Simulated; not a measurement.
**GaPNH (singlet): one geometry, many settings at a displaced geometry (v2)**

Aim: run GaPNH (singlet) at one geometry under a spread of methods and options, and see what each costs and gives.

Computed with an electronic-structure code, Gaussian basis. Level: the settings change from run to run.

16 further runs of the same task are left out: 10 that didn't finish, 6 set aside as unsound or not needed.

## 1. The geometry

The geometry is a PBE0/def2-TZVP stationary point (not a proven minimum) with its atoms shifted at random (size 0.100 Å). No spin-orbit coupling is included. The filled d shell of Ga may be among the frozen orbitals whatever the setting's name suggests; the logs give the count.

4 atoms, charge 0, spin multiplicity 1.

Atoms are counted from 1 here; the program's logs count them from 0.

Bond lengths: N1–Ga2 1.739 Å, N1–H4 0.967 Å, Ga2–P3 2.175 Å. Angles: Ga2–N1–H4 117.1°, N1–Ga2–P3 167.6°.

## 2. CISD/STO-3G

The input, in.yaml:

```yaml
crystal:
  periodic: [false, false, false]
  atoms:
    - {symbol: N, position_ang: [0.064568, -0.291070, 1.262847]}
    - {symbol: Ga, position_ang: [-0.100369, -0.062027, -0.453540]}
    - {symbol: P, position_ang: [-0.023702, -0.148990, -2.625168]}
    - {symbol: H, position_ang: [0.059503, 0.502087, 1.815861]}
basis:
  gaussian: {orbitals: STO-3G}
hamiltonian: {pseudopotentials: {relativity: scalar}}
correlation: {active_space: {ras: {orbitals: [27, 0, 6], electrons: 54, max_holes: 2, max_particles: 2}, fixed_orbitals: true}}
accuracy: high
output: {forces: true}
```

Launch:

```sh
$ dft run in.yaml --threads 1 --pin off --events-out ev --progress --plain --max-ram 2393MiB
```

The program printed:

```text
Functional definition: HF
  name "HF"
  cite "Fock, Z. Phys. 61, 126 (1930) doi:10.1007/BF01340294"
  parent pbe
  exchange = exact_x
  correlation = 0
509 factors; integrals over basis functions are off by at most 1.9e-8 eV
mean field evaluation 1: about -62778.4773 eV, gradient 4.5e1 eV
mean field evaluation 2: about -62778.5369 eV, gradient 4.5e1 eV
mean field evaluation 4: about -62785.4404 eV, gradient 9.6e0 eV
mean field evaluation 8: about -62786.2323 eV, gradient 5.2e-1 eV
mean field evaluation 16: about -62786.2355 eV, gradient 8.0e-8 eV
mean field evaluation 32: about -62780.1728 eV, gradient 9.5e0 eV
mean field -62786.23551872 eV, -2307.3515972740 hartree, gradient 8.0e-8 eV, S^2 0.000000; 6 other end points of the search recorded, 0 dependent functions left out
reference -62786.23551872 eV, -2307.3515972740 hartree; 27, 27 occupied and 6, 6 virtual orbitals, 509 factors
state -62792.14073814 eV, -2307.5686100850 hartree
the calculation of the forces begins
Total energy: -62792.14073814 eV, -2307.5686100850 hartree
Relativity: scalar
Atom 0 at     0.064568    -0.291070     1.262847 Å, force    -0.696849    -3.888844   -10.728347 eV/Å
Atom 1 at    -0.100369    -0.062027    -0.453540 Å, force     0.988411    -0.945053     3.821520 eV/Å
Atom 2 at    -0.023702    -0.148990    -2.625168 Å, force    -0.200695     0.067163     3.619346 eV/Å
Atom 3 at     0.059503     0.502087     1.815861 Å, force    -0.090867     4.766734     3.287481 eV/Å
Dipole moment:     0.000255     0.193550    -0.321770 e Å
```

Wall time 2.7 s (1 thread of Arm Neoverse V1, shared host).

From the report: 37,099 determinants.

## 3. MP2 on UHF/cc-pVDZ

The input, in.yaml:

```yaml
crystal:
  periodic: [false, false, false]
  atoms:
    - {symbol: N, position_ang: [0.064568, -0.291070, 1.262847]}
    - {symbol: Ga, position_ang: [-0.100369, -0.062027, -0.453540]}
    - {symbol: P, position_ang: [-0.023702, -0.148990, -2.625168]}
    - {symbol: H, position_ang: [0.059503, 0.502087, 1.815861]}
basis:
  gaussian: {orbitals: cc-pVDZ, fitting: {mean_field: def2-universal-jkfit}}
magnetization: {spin_polarized: true, initial_magnetization: 0}
correlation: {method: mp2, electrons: valence}
output: {forces: true}
```

Same command.

The program printed, cut to the lines that bear on the results:

```text
Functional definition: HF
  name "HF"
  cite "Fock, Z. Phys. 61, 126 (1930) doi:10.1007/BF01340294"
  parent pbe
[...]
489 factors; integrals over basis functions are off by at most 1.8e-1 eV
[...]
mean field -63100.65177387 eV, -2318.9061815318 hartree, gradient 1.8e-6 eV, S^2 1.133654; 15 other end points of the search recorded, 0 dependent functions left out
15 core orbitals not correlated: weight in the atoms' cores, before any rotation towards them, 1.000 or more for the frozen orbitals, at most 0.000 for the correlated occupied ones
reference -63100.65177387 eV, -2318.9061815318 hartree; 12, 12 occupied and 37, 37 virtual orbitals, 489 factors
second order -8.03094993 eV of doubles, -0.00000000 eV of singles
[...]
Total energy: -63108.68272380 eV, -2319.2013134981 hartree
Atom 0 at     0.064568    -0.291070     1.262847 Å, force     0.128192    -2.868067     0.981856 eV/Å
Atom 1 at    -0.100369    -0.062027    -0.453540 Å, force     0.135906     0.137279    -3.656866 eV/Å
Atom 2 at    -0.023702    -0.148990    -2.625168 Å, force    -0.207811     0.078936     0.553146 eV/Å
Atom 3 at     0.059503     0.502087     1.815861 Å, force    -0.056286     2.651852     2.121864 eV/Å
Dipole moment:    -0.148447     0.321107     0.713728 e Å
```

Wall time 19 s (1 thread of Arm Neoverse V1, shared host).

From the report: ⟨S²⟩ of the determinant 1.134 (pure singlet: 0.00). The determinant is far from a pure spin state, so its energy mixes those of several spin states (harmless only where they are near-degenerate, as at dissociation).

## 4. BCCD on RHF/def2-SVP

The input, in.yaml:

```yaml
crystal:
  periodic: [false, false, false]
  atoms:
    - {symbol: N, position_ang: [0.064568, -0.291070, 1.262847]}
    - {symbol: Ga, position_ang: [-0.100369, -0.062027, -0.453540]}
    - {symbol: P, position_ang: [-0.023702, -0.148990, -2.625168]}
    - {symbol: H, position_ang: [0.059503, 0.502087, 1.815861]}
basis:
  gaussian: {orbitals: def2-SVP}
magnetization: {spin_polarized: false}
correlation: {method: bccd, electrons: outside_noble_gas}
```

Same command.

The program printed, cut to the lines that bear on the results:

```text
Functional definition: HF
  name "HF"
  cite "Fock, Z. Phys. 61, 126 (1930) doi:10.1007/BF01340294"
  parent pbe
[...]
672 factors; integrals over basis functions are off by at most 1.0e-3 eV
[...]
mean field -63088.58709414 eV, -2318.4628127294 hartree, gradient 1.7e-6 eV, S^2 0.000000; 9 other end points of the search recorded, 0 dependent functions left out; unrestricted orbitals would lower it
[...]
determinant -63088.58709414 eV, -2318.4628127294 hartree, with singles and doubles -63098.46781693 eV, -2318.8259225947 hartree
determinant -63088.25594793 eV, -2318.4506433305 hartree, with singles and doubles -63097.90430322 eV, -2318.8052138477 hartree
unrestricted determinant -63090.43906982 eV, -2318.5308715802 hartree, S^2 1.1628
20 core orbitals not correlated: weight in the atoms' cores, before any rotation towards them, 0.957 or more for the frozen orbitals, at most 0.036 for the correlated occupied ones
reference -63088.58709414 eV, -2318.4628127294 hartree; 7, 7 occupied and 42, 42 virtual orbitals, 672 factors
second order -9.16390939 eV of doubles, -0.00000000 eV of singles
cycle   1  -9.64684577 eV  change    2.3e-1 eV  update   9.6e-2
[...]
cycle  27  -9.81606987 eV  change    2.9e-6 eV  update   8.1e-6
WARN: the results are in doubt because among natural orbitals full CI differs from the method by -0.309 eV
Total energy: -63098.40316401 eV, -2318.8235466434 hartree
In doubt: among natural orbitals full CI differs from the method by -0.309 eV
```

Run time: 29 s. Hardware: 1 thread of Arm Neoverse V1, shared host.

From the report: correlation -9.8161 eV; largest double amplitude 0.20. Mind the lines of doubt at the end of the log.

## 5. HF/cc-pVDZ

in.yaml, as its differences from that of step 4:

```diff
@@ -8,4 +8,5 @@
 basis:
-  gaussian: {orbitals: def2-SVP}
+  gaussian: {orbitals: cc-pVDZ}
 magnetization: {spin_polarized: false}
-correlation: {method: bccd, electrons: outside_noble_gas}
+hamiltonian: {xc: hf}
+output: {orbitals: {seedname: orbitals}}
```

Same command.

The program printed:

```text
Functional definition: HF
  name "HF"
  cite "Fock, Z. Phys. 61, 126 (1930) doi:10.1007/BF01340294"
  parent pbe
  exchange = exact_x
  correlation = 0
696 factors; integrals over basis functions are off by at most 7.5e-4 eV
mean field evaluation 1: about -63092.2292 eV, gradient 4.8e1 eV
mean field evaluation 2: about -63092.2380 eV, gradient 4.8e1 eV
mean field evaluation 4: about -63098.1381 eV, gradient 1.1e1 eV
mean field evaluation 8: about -63098.7798 eV, gradient 1.5e-1 eV
mean field evaluation 16: about -63098.7801 eV, gradient 9.7e-6 eV
mean field evaluation 32: about -63098.4516 eV, gradient 1.2e-1 eV
mean field evaluation 64: about -63090.1737 eV, gradient 1.1e1 eV
mean field evaluation 96: about -63098.4346 eV, gradient 6.9e-1 eV
mean field -63098.78008450 eV, -2318.8373982160 hartree, gradient 9.7e-6 eV, S^2 0.000000; 2 other end points of the search recorded, 0 dependent functions left out
reference -63098.78008450 eV, -2318.8373982160 hartree; 27, 27 occupied and 37, 37 virtual orbitals, 696 factors
Total energy: -63098.78008450 eV, -2318.8373982160 hartree
```

It took 2.1 s on 1 thread of Arm Neoverse V1, shared host.

## 6. MP2 on UHF/STO-3G

in.yaml, as its differences from that of step 5:

```diff
@@ -8,5 +8,4 @@
 basis:
-  gaussian: {orbitals: cc-pVDZ}
-magnetization: {spin_polarized: false}
-hamiltonian: {xc: hf}
-output: {orbitals: {seedname: orbitals}}
+  gaussian: {orbitals: STO-3G}
+magnetization: {spin_polarized: true, initial_magnetization: 0}
+correlation: {method: mp2, electrons: outside_noble_gas}
```

Launched as before.

The program printed, cut to the lines that bear on the results:

```text
Functional definition: HF
  name "HF"
  cite "Fock, Z. Phys. 61, 126 (1930) doi:10.1007/BF01340294"
  parent pbe
[...]
353 factors; integrals over basis functions are off by at most 5.4e-5 eV
[...]
mean field -62373.21587737 eV, -2292.1734054092 hartree, gradient 1.4e-10 eV, S^2 2.331222; 22 other end points of the search recorded, 0 dependent functions left out
20 core orbitals not correlated, not the lowest: weight in the atoms' cores, before any rotation towards them, 0.306 or more for the frozen orbitals, at most 0.196 for the correlated occupied ones
reference -62373.21587737 eV, -2292.1734054092 hartree; 7, 7 occupied and 6, 6 virtual orbitals, 353 factors
second order -1.60995313 eV of doubles, -0.00000000 eV of singles
Total energy: -62374.82583050 eV, -2292.2325700954 hartree
```

Run time: 9 s. Hardware: 1 thread of Arm Neoverse V1, shared host.

From the report: ⟨S²⟩ of the determinant 2.331 (pure singlet: 0.00). The determinant is far from a pure spin state, so its energy mixes those of several spin states (harmless only where they are near-degenerate, as at dissociation).

## 7. BCCD on RHF/cc-pVDZ

in.yaml, as its differences from that of step 6:

```diff
@@ -8,4 +8,7 @@
 basis:
-  gaussian: {orbitals: STO-3G}
-magnetization: {spin_polarized: true, initial_magnetization: 0}
-correlation: {method: mp2, electrons: outside_noble_gas}
+  gaussian: {orbitals: cc-pVDZ}
+magnetization: {spin_polarized: false}
+correlation: {method: bccd, electrons: outside_noble_gas}
+accuracy: high
+scf: {lower_state_search: full}
+output: {forces: true}
```

The command is unchanged.

The program printed, cut to the lines that bear on the results:

```text
Functional definition: HF
  name "HF"
  cite "Fock, Z. Phys. 61, 126 (1930) doi:10.1007/BF01340294"
  parent pbe
[...]
1321 factors; integrals over basis functions are off by at most 4.4e-9 eV
[...]
mean field -63098.78037265 eV, -2318.8374088054 hartree, gradient 6.7e-8 eV, S^2 0.000000; 7 other end points of the search recorded, 0 dependent functions left out; unrestricted orbitals would lower it
[...]
determinant -63098.78037265 eV, -2318.8374088054 hartree, with singles and doubles -63108.70011295 eV, -2319.2019525377 hartree
determinant -63098.44981139 eV, -2318.8252609033 hartree, with singles and doubles -63108.12340360 eV, -2319.1807588598 hartree
unrestricted determinant -63100.65542130 eV, -2318.9063155723 hartree, S^2 1.1337
20 core orbitals not correlated: weight in the atoms' cores, before any rotation towards them, 0.959 or more for the frozen orbitals, at most 0.035 for the correlated occupied ones
reference -63098.78037265 eV, -2318.8374088054 hartree; 7, 7 occupied and 37, 37 virtual orbitals, 1321 factors
second order -9.19032215 eV of doubles, -0.00000000 eV of singles
cycle   1  -9.68035915 eV  change    2.4e-1 eV  update   9.9e-2
[...]
cycle  49  -9.85771452 eV  change   7.9e-10 eV  update   1.5e-9
WARN: the results are in doubt because among natural orbitals full CI differs from the method by -0.311 eV
[...]
Total energy: -63108.63808717 eV, -2319.1996731321 hartree
Atom 0 at     0.064568    -0.291070     1.262847 Å, force     0.063852    -2.817450    -0.907189 eV/Å
Atom 1 at    -0.100369    -0.062027    -0.453540 Å, force     0.006357     0.079259    -0.647330 eV/Å
Atom 2 at    -0.023702    -0.148990    -2.625168 Å, force    -0.040931     0.007691    -0.398347 eV/Å
Atom 3 at     0.059503     0.502087     1.815861 Å, force    -0.029278     2.730500     1.952865 eV/Å
Dipole moment:    -0.062943     0.298564    -0.065958 e Å
In doubt: among natural orbitals full CI differs from the method by -0.311 eV
```

Wall time 46 s (1 thread of Arm Neoverse V1, shared host); peak memory 0.27 GiB.

From the report: correlation -9.8577 eV; largest double amplitude 0.21. Mind the lines of doubt at the end of the log.

## 8. All runs side by side

 † marks a result that the program doubts.

```
                       level         correlated  functions  energy (eV)   time
CISD/STO-3G (relativity set)                all         33  -62792.1407  2.7 s
          MP2 on UHF/cc-pVDZ            valence         64  -63108.6827   19 s
      BCCD on RHF/def2-SVP †  outside noble gas         69  -63098.4032   29 s
                  HF/cc-pVDZ                            64  -63098.7801  2.1 s
           MP2 on UHF/STO-3G  outside noble gas         33  -62374.8258    9 s
       BCCD on RHF/cc-pVDZ †  outside noble gas         64  -63108.6381   46 s
```

## 9. Results

| quantity | value |
| --- | --- |
| runs | 6 |
| quickest | HF/cc-pVDZ, 2.1 s |
| slowest | BCCD on RHF/cc-pVDZ †, 46 s |

Total energies in different bases, with other cores or another treatment of relativity can't be set against each other. BCCD on RHF/cc-pVDZ † took 22 times as long as HF/cc-pVDZ; the jobs differ in more than the method.
